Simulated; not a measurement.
**GaN (001): what the settings of a slab run do**

How much do vacuum, thickness, mesh, cutoff and the like matter for a slab of GaN (001)? Settings are changed run by run, sound or not.

The COD entry's cell or inner coordinates are ideal or old and differ from later refinements, so a difference from it is no clean test against experiment.

Program: an electronic-structure code. Level of theory: DFT PBE, scalar-relativistic, plane waves, PAW. These are calculated values, not measurements.

1 further run of the same task is left out (set aside as unsound or not needed).

## Step 1: The structure to begin with

It takes space group P3m1 (No. 156, trigonal). The conventional cell has a = 3.218 Å, b = 3.218 Å, c = 28.754 Å, α = 90.00°, β = 90.00°, γ = 120.00°. N (site symmetry 3m) is surrounded by 3 Ga at 1.97 Å. Ga (site symmetry 3m) is surrounded by 4 N at 1.97 to 1.98 Å. Around N (site symmetry 3m) lie 4 Ga at 1.97 to 1.98 Å. Only part of the 12 independent sites is listed.

Coordinates:

```cif
data_structure
_symmetry_space_group_name_H-M 'P 1'
_symmetry_Int_Tables_number 1
_cell_length_a 3.2184
_cell_length_b 3.2184
_cell_length_c 28.7538
_cell_angle_alpha 90.000
_cell_angle_beta 90.000
_cell_angle_gamma 120.000
_cell_volume 257.94
loop_
_atom_site_label
_atom_site_type_symbol
_atom_site_fract_x
_atom_site_fract_y
_atom_site_fract_z
_atom_site_occupancy
N1 N 0.33333 0.66667 0.26083 1
Ga1 Ga 0.66667 0.33333 0.28331 1
N2 N 0.66667 0.33333 0.35201 1
Ga2 Ga 0.33333 0.66667 0.37448 1
N3 N 0.33333 0.66667 0.44318 1
Ga3 Ga 0.66667 0.33333 0.46565 1
N4 N 0.66667 0.33333 0.53435 1
Ga4 Ga 0.33333 0.66667 0.55682 1
N5 N 0.33333 0.66667 0.62552 1
Ga5 Ga 0.66667 0.33333 0.64799 1
N6 N 0.66667 0.33333 0.71669 1
Ga6 Ga 0.33333 0.66667 0.73917 1
```

It is a (001) slab, 13.8 Å thick as cut, with 15 Å of vacuum; its outer planes are Ga (top) and N (bottom), with the atoms at the bulk's places. The base run, made before with the input below, converged in 20 cycles: energy -25004.0655 eV, largest force 1.887 eV/Å, work function 4.18 eV (top face), 7.47 eV (bottom face), dipole along +c 0.163 e·Å per cell.

Contents of input.yaml:

```yaml
crystal:
  lattice:
    - [3.218428916, 0.0, 0.0]
    - [-1.609214458, 2.7872412015, 0.0]
    - [0.0, 0.0, 28.7538498141]
  atoms:
    - { symbol: "N", position: [0.3333333333, 0.6666666667, 0.2608346377] }
    - { symbol: Ga, position: [0.6666666667, 0.3333333333, 0.2833107109] }
    - { symbol: "N", position: [0.6666666667, 0.3333333333, 0.352005568] }
    - { symbol: Ga, position: [0.3333333333, 0.6666666667, 0.3744816412] }
    - { symbol: "N", position: [0.3333333333, 0.6666666667, 0.4431764983] }
    - { symbol: Ga, position: [0.6666666667, 0.3333333333, 0.4656525714] }
    - { symbol: "N", position: [0.6666666667, 0.3333333333, 0.5343474286] }
    - { symbol: Ga, position: [0.3333333333, 0.6666666667, 0.5568235017] }
    - { symbol: "N", position: [0.3333333333, 0.6666666667, 0.6255183588] }
    - { symbol: Ga, position: [0.6666666667, 0.3333333333, 0.647994432] }
    - { symbol: "N", position: [0.6666666667, 0.3333333333, 0.7166892891] }
    - { symbol: Ga, position: [0.3333333333, 0.6666666667, 0.7391653623] }
basis:
  ecutwfc: 420
kpoints:
  mp_grid: { grid: [9, 9, 1] }
hamiltonian:
  xc: pbe
scf:
  occupations: { method: gaussian, width: 0.05 }
output:
  forces: true
  stress: true
  eigenvalues: true
efield:
  axis: 3
  dipole_correction: true
  ramp_width: 0.04
```

## Step 2: Changed: the slab 2 repeats of the bulk cell thicker

A dipole layer in the vacuum cancels the field that periodic copies would set up if the slab's two faces differ.

Contents of input.yaml:

```yaml
crystal:
  lattice:
    - [3.218428916, 0.0, 0.0]
    - [-1.609214458, 2.7872412015, 0.0]
    - [0.0, 0.0, 39.23991076]
  atoms:
    - { symbol: "N", position: [0.3333333333, 0.6666666667, 0.1911319331] }
    - { symbol: Ga, position: [0.6666666667, 0.3333333333, 0.207601737] }
    - { symbol: "N", position: [0.6666666667, 0.3333333333, 0.2579393031] }
    - { symbol: Ga, position: [0.3333333333, 0.6666666667, 0.2744091069] }
    - { symbol: "N", position: [0.3333333333, 0.6666666667, 0.3247466731] }
    - { symbol: Ga, position: [0.6666666667, 0.3333333333, 0.3412164769] }
    - { symbol: "N", position: [0.6666666667, 0.3333333333, 0.3915540431] }
    - { symbol: Ga, position: [0.3333333333, 0.6666666667, 0.4080238469] }
    - { symbol: "N", position: [0.3333333333, 0.6666666667, 0.4583614131] }
    - { symbol: Ga, position: [0.6666666667, 0.3333333333, 0.4748312169] }
    - { symbol: "N", position: [0.6666666667, 0.3333333333, 0.5251687831] }
    - { symbol: Ga, position: [0.3333333333, 0.6666666667, 0.5416385869] }
    - { symbol: "N", position: [0.3333333333, 0.6666666667, 0.5919761531] }
    - { symbol: Ga, position: [0.6666666667, 0.3333333333, 0.6084459569] }
    - { symbol: "N", position: [0.6666666667, 0.3333333333, 0.6587835231] }
    - { symbol: Ga, position: [0.3333333333, 0.6666666667, 0.6752533269] }
    - { symbol: "N", position: [0.3333333333, 0.6666666667, 0.7255908931] }
    - { symbol: Ga, position: [0.6666666667, 0.3333333333, 0.7420606969] }
    - { symbol: "N", position: [0.6666666667, 0.3333333333, 0.792398263] }
    - { symbol: Ga, position: [0.3333333333, 0.6666666667, 0.8088680669] }
basis:
  ecutwfc: 420
kpoints:
  mp_grid: { grid: [9, 9, 1] }
hamiltonian:
  xc: pbe
scf:
  occupations: { method: gaussian, width: 0.05 }
output:
  forces: true
  stress: true
  eigenvalues: true
  write_density: true
  write_potential: true
  elf: true
  volumetric_format: npy
efield:
  axis: 3
  dipole_correction: true
  ramp_width: 0.04
```

Launch:

```bash
dft run input.yaml --threads 1 --pin off --max-ram 2560MiB --backend cpu --events-out ev --progress --plain --runs-dir out
```

The program printed, shortened:

```text
Warning: RAYON_NUM_THREADS=1 ignored (pool sized by the plan → 1); use --threads N
[...]
Pseudopotentials: kind: paw
Pseudopotential: N, paw, valence charge 5, recommended cutoff 420 eV (normal), N.paw
Pseudopotential: Ga, paw, valence charge 13, recommended cutoff 420 eV (normal), Ga.paw
Functional definition: PBE
[...]
Crystal: 20 atoms, lattice volume = 352.003 Å³
Basis set: ecut = 420 eV, 6995 PW (Γ), exchange–correlation on 48×48×540 points (8 copies of the dense FFT grid, shifted against one another)
Bands: 110, of which v1, the nominal top of the filled ones, is band 90 counted from 1 (89 counted from 0)
Symmetry: 6 space group operations
Space group: P3m1 (ITA 156), of the structure as read, at distance tolerance 7.1e-5 Å
k-points: 12 of 81 (time reversal used)
[...]
SCF iter   1: F=—  HF=-41675.962208 eV  |F-HF|=—  |Δ(HF+E_count)|=         —  Δρ=2.65e-2  dr2=5.86e1  ethr=1.77e-3  p=0.206 e·Å  D=1.06e-1 V/Å  ΔV_dip=-4.15 eV  dr2_dipole=1.07e2  V_vac-E_F(+/−)=3.33/7.47 eV  ⟨swp⟩=6.5  Hψ=5278  notcnv=0  defer=122
[...]
SCF iter  24: F=-41675.731838 eV  HF=-41675.731838 eV  |F-HF|=2.42e-8  |Δ(HF+E_count)|=   1.73e-7  Δρ=2.68e-6  dr2=6.27e-8  ethr=5.56e-11  p=0.159 e·Å  D=8.19e-2 V/Å  ΔV_dip=-3.21 eV  dr2_dipole=1.66e-8  V_vac-E_F(+/−)=4.23/7.45 eV  ⟨swp⟩=20.5  Hψ=12145  notcnv=0
[...]
WARN: The output density's exchange-correlation potential varies sharply where the density is thin. Do not read a vacuum level from v_tot or v_xc, or from such a field of the output density. On a cell that repeats whose density bears no net charge and no dipole along the vacuum's axis use [...]
SCF converged after 24 iterations
Free energy (F): -41675.731838 eV
[...]
E sigma→0 (E₀):  -41675.720445 eV
Entropy (-TS):   -0.022787 eV (-1.139 meV/atom)
Fermi energy:    4.922186 eV
Dipole field:    D = 0.081765 V/Å  (p = 0.159056 e·Å, saw-weighted, corrected)
Work function:   Φ+ = 4.2347 eV   Φ− = 7.4433 eV
Levels:          The Fermi level and band energies are counted from a zero that moves with the ramp; work functions are not
[...]
--- Forces (eV/Å), atoms counted from 1 ---
  atom   1  N      0.00000000    -0.00000000     1.45402656
  atom   2  Ga    -0.00000000     0.00000000    -1.84929652
  atom   3  N      0.00000000     0.00000000     0.68207095
  atom   4  Ga     0.00000000    -0.00000000    -0.42171458
  atom   5  N      0.00000000    -0.00000000     0.26470958
  atom   6  Ga     0.00000000     0.00000000    -0.22885171
  atom   7  N      0.00000000     0.00000000     0.21625042
  atom   8  Ga    -0.00000000    -0.00000000    -0.21054681
[...]
--- Stress (GPa, compression-positive) ---
       -0.400016       0.000000       0.000000
        0.000000      -0.400016      -0.000000
        0.000000       0.000000       0.713903
  P = ⅓ Tr σ = -0.0287 GPa (-0.287 kbar)
--- Band table (eV; the first three rows and the last of 12) ---
[...]
```

Run time: 2 min. Hardware: 1 thread of Intel Xeon Platinum 8259CL at 2.50GHz (Skylake/Cascade Lake), shared host; peak memory 0.83 GiB.

Read from this run: work function 4.23 eV (top face), 7.44 eV (bottom face); dipole along +c 0.159 e·Å per cell.

## Step 3: Setting: at most 5 SCF cycles

Contents of input.yaml:

```yaml
crystal:
  lattice:
    - [3.218428916, 0.0, 0.0]
    - [-1.609214458, 2.7872412015, 0.0]
    - [0.0, 0.0, 28.7538498141]
  atoms:
    - { symbol: "N", position: [0.3333333333, 0.6666666667, 0.2608346377] }
    - { symbol: Ga, position: [0.6666666667, 0.3333333333, 0.2833107109] }
    - { symbol: "N", position: [0.6666666667, 0.3333333333, 0.352005568] }
    - { symbol: Ga, position: [0.3333333333, 0.6666666667, 0.3744816412] }
    - { symbol: "N", position: [0.3333333333, 0.6666666667, 0.4431764983] }
    - { symbol: Ga, position: [0.6666666667, 0.3333333333, 0.4656525714] }
    - { symbol: "N", position: [0.6666666667, 0.3333333333, 0.5343474286] }
    - { symbol: Ga, position: [0.3333333333, 0.6666666667, 0.5568235017] }
    - { symbol: "N", position: [0.3333333333, 0.6666666667, 0.6255183588] }
    - { symbol: Ga, position: [0.6666666667, 0.3333333333, 0.647994432] }
    - { symbol: "N", position: [0.6666666667, 0.3333333333, 0.7166892891] }
    - { symbol: Ga, position: [0.3333333333, 0.6666666667, 0.7391653623] }
basis:
  ecutwfc: 420
kpoints:
  mp_grid: { grid: [9, 9, 1] }
hamiltonian:
  xc: pbe
scf:
  occupations: { method: gaussian, width: 0.05 }
  max_iter: 5
output:
  forces: true
  stress: true
  eigenvalues: true
efield:
  axis: 3
  dipole_correction: true
  ramp_width: 0.04
```

Launch:

```bash
dft run input.yaml --threads 1 --pin off --max-ram 2560MiB --backend cpu --events-out ev --progress --plain --runs-dir out
```

The program printed:

```text
Warning: RAYON_NUM_THREADS=1 ignored (pool sized by the plan → 1); use --threads N
Engine: dft, x86_64-unknown-linux-gnu
[... 4 set-up lines as earlier in the session ...]
  parameter kappa = 0.804
  parameter beta = 0.06672455060314922
  exchange = pbe_x(kappa = kappa, mu = beta*pi^2/3)
  correlation = pbe_c(beta = beta)
Crystal: 12 atoms, lattice volume = 257.937 Å³
Basis set: ecut = 420 eV, 5113 PW (Γ), exchange–correlation on 48×48×400 points (8 copies of the dense FFT grid, shifted against one another)
Bands: 66, of which v1, the nominal top of the filled ones, is band 54 counted from 1 (53 counted from 0)
[... 1 set-up line as earlier in the session ...]
Space group: P3m1 (ITA 156), of the structure as read, at distance tolerance 6.4e-5 Å
k-points: 12 of 81 (time reversal used)
Non-local potential: N, projectors of the file, l = 0: 2, l = 1: 2, l = 2: 1
Non-local potential: Ga, projectors of the file, l = 0: 2, l = 1: 2, l = 2: 3, l = 3: 1
PAW form: soft (Blöchl's): semilocal exchange-correlation on the pseudo side does not see the compensation charge
PAW one-centre angular grid: N, 110 points (default); XC on 64 Gauss nodes
PAW one-centre angular grid: Ga, 590 points (default); XC on 64 Gauss nodes
Initial density: superposition of atomic densities (neutral atoms: chi_scale 0, normalization atom), corrected by the library's trained network
Initial wavefunctions: pseudopotential atomic-orbital guess
Functional: x = pbe(κ = 0.804, μ = 0.2195149727645171), c = pbe(β = 0.06672455060314922)
SCF iter   1: F=—  HF=-25004.104650 eV  |F-HF|=—  |Δ(HF+E_count)|=         —  Δρ=1.03e-2  dr2=2.59e0  ethr=1.77e-3  p=0.183 e·Å  D=1.29e-1 V/Å  ΔV_dip=-3.70 eV  dr2_dipole=2.65e0  V_vac-E_F(+/−)=3.72/7.42 eV  ⟨swp⟩=6.6  Hψ=3245  notcnv=0  defer=45
efield: sawtooth ramp at fractional position 0.9800 (placed from the atoms, in the widest stretch of the axis that holds none; the zero of the levels goes with the place), width 0.0400; the density the first Hamiltonian is built on has a dipole p = 0.183 e·Å; the dipole correction subtracts the counter field D = 1.29e-1 V/Å, which shifts the + side's vacuum level by -3.70 eV against the − side's; the planar-averaged density in the ramp window peaks in size at 2.5e-5 e/Å³
preconditioner: auto → LDOS  [metal: Δε(μ)=0.034 eV  Ē_g=15.708 eV  σ=0.050 eV  W_gap=0.36  n_scr=62 (ndim 8)  ℏωp=24.0 eV  f_vac=0.421  D(μ)=14.47/eV (n_scr^D=154)  β→1.0]
SCF iter   2: F=—  HF=-25004.068772 eV  |F-HF|=—  |Δ(HF+E_count)|=   3.59e-2  Δρ=4.82e-3  dr2=1.37e0  ethr=1.77e-3  p=0.167 e·Å  D=1.17e-1 V/Å  ΔV_dip=-3.37 eV  dr2_dipole=1.40e0  V_vac-E_F(+/−)=4.11/7.47 eV  ⟨swp⟩=1.9  Hψ=944  notcnv=0  defer=62
SCF iter   3: F=—  HF=-25004.082294 eV  |F-HF|=—  |Δ(HF+E_count)|=   1.35e-2  Δρ=3.44e-3  dr2=1.72e-1  ethr=1.27e-3  p=0.169 e·Å  D=1.18e-1 V/Å  ΔV_dip=-3.40 eV  dr2_dipole=1.20e-1  V_vac-E_F(+/−)=4.10/7.50 eV  ⟨swp⟩=13.2  Hψ=5556  notcnv=0
SCF iter   4: F=—  HF=-25004.078404 eV  |F-HF|=—  |Δ(HF+E_count)|=   3.89e-3  Δρ=1.61e-3  dr2=1.28e-1  ethr=1.59e-4  p=0.163 e·Å  D=1.15e-1 V/Å  ΔV_dip=-3.29 eV  dr2_dipole=1.05e-1  V_vac-E_F(+/−)=4.21/7.51 eV  ⟨swp⟩=8.3  Hψ=4672  notcnv=0
SCF iter   5: F=—  HF=-25004.076515 eV  |F-HF|=—  |Δ(HF+E_count)|=   1.89e-3  Δρ=1.40e-3  dr2=2.24e-2  ethr=1.18e-4  p=0.162 e·Å  D=1.14e-1 V/Å  ΔV_dip=-3.28 eV  dr2_dipole=6.27e-4  V_vac-E_F(+/−)=4.23/7.51 eV  ⟨swp⟩=7.8  Hψ=4722  notcnv=0
WARN: efield: at this solve's end the planar-averaged density reaches -2.76e-5 e/Å³ inside the ramp window [0.9452, 0.0548] (bound 1e-5 e/Å³); by the running means of the window's planes the mean density over a ramp is at most 1.62e-5 e/Å³, which is held to the bound (the quickstart, § The vacuum guard, A window that rings); the window's nearer edge stands 5.92 Å from this solve's nearest atom along the axis. Its work functions, free energy, forces, stress, dipole, levels and responses can be off, and this figure does not tell by how much. A short vacuum, a low `basis.ecutwfc` or `basis.ecutrho_ratio` and negative occupations (`scf.occupations.method`) can put density there. See the manual's quickstart, § The vacuum guard
Error: did not converge after 5 iterations: dr2 = 2.24e-2 (threshold 1.00e-7), under the density mixer `msr1`, which `scf.mixing.algorithm: auto` chose by the deck's other keys (type `scf.mixing.algorithm: msr1` to keep it); raise `scf.max_iter`, which need not help a stalled SCF, or adjust the mixing (`scf.mixing`) or, under a smearing, its width (`scf.occupations.width`, in either direction: another width is another result); this SCF holds its density and magnetisation to the symmetry operations that it keeps, and cannot end on a state that breaks one of them: if the state sought breaks one, re-run with `crystal.symmetry.detect: false`, without `crystal.symmetry.time_reversal: true`, on a non-collinear deck whose state breaks time reversal, with `crystal.symmetry.time_reversal: false` beside it (there exact exchange or a DFT+U term alone can polarise the run; a magnetic state wants starting moments), where the deck allows it (that run may end on another state, and need not converge either); this run sums exchange and correlation on more points than the dense box has (`basis.xc_grid`), where a deck that converges on the dense box may not converge: try another level (where the key is left out runs that use forces, runs that use the stress, dielectric runs by a finite field, finite-displacement phonons, runs of phonons.displacement_patterns under a GGA or a meta-GGA, phonons by method: dfpt, dielectric runs by the response, runs on support functions, runs on PAW files under a meta-GGA or a hybrid on one, runs at kind: all_electron or under a hybrid on a GGA, runs under a text's formulas of a gradient, and runs on PAW files that evaluate rPW86 or Becke's exchange or LYP's correlation can take a finer level, which can go by the root key accuracy; a number is taken as typed), or, where it is served, `1`, the dense box, on which forces and the stress change with where the atoms sit on the grid; a lower level also moves a field's Born charges, by the response (dielectric, § Limitations, in the input reference) or by a finite field; under a meta-GGA, try another mixer (`scf.mixing.algorithm: anderson` or `broyden`); mind that the stability of the state on which such a run converges can go unchecked at the default of `scf.lower_state_search`; see `basis.xc_grid`, Limitations — the other mixer that `auto` picks from is left to try (`scf.mixing.algorithm: broyden`); it can need more iterations, either can converge an SCF that the other leaves open, and the two can end on different states; the input reference at `scf.mixing.algorithm` says more, and from which start to try it
```

It took 23 s on 1 thread of Intel Xeon Platinum 8259CL at 2.50GHz (Skylake/Cascade Lake), shared host; peak memory 0.53 GiB.

The run did not reach its result, so its numbers are not used.

## Step 4: Changed: vacuum of 22 Å

Contents of input.yaml:

```yaml
crystal:
  lattice:
    - [3.218428916, 0.0, 0.0]
    - [-1.609214458, 2.7872412015, 0.0]
    - [0.0, 0.0, 35.7538498141]
  atoms:
    - { symbol: "N", position: [0.3333333333, 0.6666666667, 0.3076591768] }
    - { symbol: Ga, position: [0.6666666667, 0.3333333333, 0.3257348144] }
    - { symbol: "N", position: [0.6666666667, 0.3333333333, 0.3809803785] }
    - { symbol: Ga, position: [0.3333333333, 0.6666666667, 0.3990560161] }
    - { symbol: "N", position: [0.3333333333, 0.6666666667, 0.4543015803] }
    - { symbol: Ga, position: [0.6666666667, 0.3333333333, 0.4723772179] }
    - { symbol: "N", position: [0.6666666667, 0.3333333333, 0.5276227821] }
    - { symbol: Ga, position: [0.3333333333, 0.6666666667, 0.5456984197] }
    - { symbol: "N", position: [0.3333333333, 0.6666666667, 0.6009439839] }
    - { symbol: Ga, position: [0.6666666667, 0.3333333333, 0.6190196215] }
    - { symbol: "N", position: [0.6666666667, 0.3333333333, 0.6742651856] }
    - { symbol: Ga, position: [0.3333333333, 0.6666666667, 0.6923408232] }
basis:
  ecutwfc: 420
kpoints:
  mp_grid: { grid: [9, 9, 1] }
hamiltonian:
  xc: pbe
scf:
  occupations: { method: gaussian, width: 0.05 }
output:
  forces: true
  stress: true
  eigenvalues: true
efield:
  axis: 3
  dipole_correction: true
  ramp_width: 0.04
```

Launch:

```bash
dft run input.yaml --threads 1 --pin off --max-ram 2560MiB --backend cpu --events-out ev --progress --plain --runs-dir out
```

The program printed, shortened:

```text
Warning: RAYON_NUM_THREADS=1 ignored (pool sized by the plan → 1); use --threads N
[...]
[... 4 set-up lines as earlier in the session ...]
[...]
Crystal: 12 atoms, lattice volume = 320.731 Å³
Basis set: ecut = 420 eV, 6371 PW (Γ), exchange–correlation on 48×48×480 points (8 copies of the dense FFT grid, shifted against one another)
Bands: 66, of which v1, the nominal top of the filled ones, is band 54 counted from 1 (53 counted from 0)
[... 1 set-up line as earlier in the session ...]
Space group: P3m1 (ITA 156), of the structure as read, at distance tolerance 6.8e-5 Å
k-points: 12 of 81 (time reversal used)
[...]
Fermi energy:    1.220865 eV
Dipole field:    D = 0.092117 V/Å  (p = 0.163274 e·Å, saw-weighted, corrected)
Work function:   Φ+ = 4.1814 eV   Φ− = 7.4749 eV
Levels:          The Fermi level and band energies are counted from a zero that moves with the ramp; work functions are not
[...]
--- Forces (eV/Å), atoms counted from 1 ---
  atom   1  N      0.00000000    -0.00000000     1.44736985
  atom   2  Ga    -0.00000000     0.00000000    -1.88681281
  atom   3  N      0.00000000     0.00000000     0.79619070
  atom   4  Ga    -0.00000000    -0.00000000    -0.57809575
  atom   5  N      0.00000000    -0.00000000     0.47390113
  atom   6  Ga     0.00000000     0.00000000    -0.45815239
  atom   7  N      0.00000000     0.00000000     0.45713377
  atom   8  Ga     0.00000000    -0.00000000    -0.47098464
[...]
--- Stress (GPa, compression-positive) ---
       -0.459912       0.000000       0.000000
        0.000000      -0.459912       0.000000
        0.000000      -0.000000       0.768741
  P = ⅓ Tr σ = -0.0504 GPa (-0.504 kbar)
--- Band table (eV; the first three rows and the last of 12) ---
[...]
```

Wall time 49 s (1 thread of Intel Xeon Platinum 8259CL at 2.50GHz (Skylake/Cascade Lake), shared host); peak memory 0.62 GiB.

From the log: work function 4.18 eV (top face), 7.47 eV (bottom face); dipole along +c 0.163 e·Å per cell.

(Part 1 of 2 ends here.)
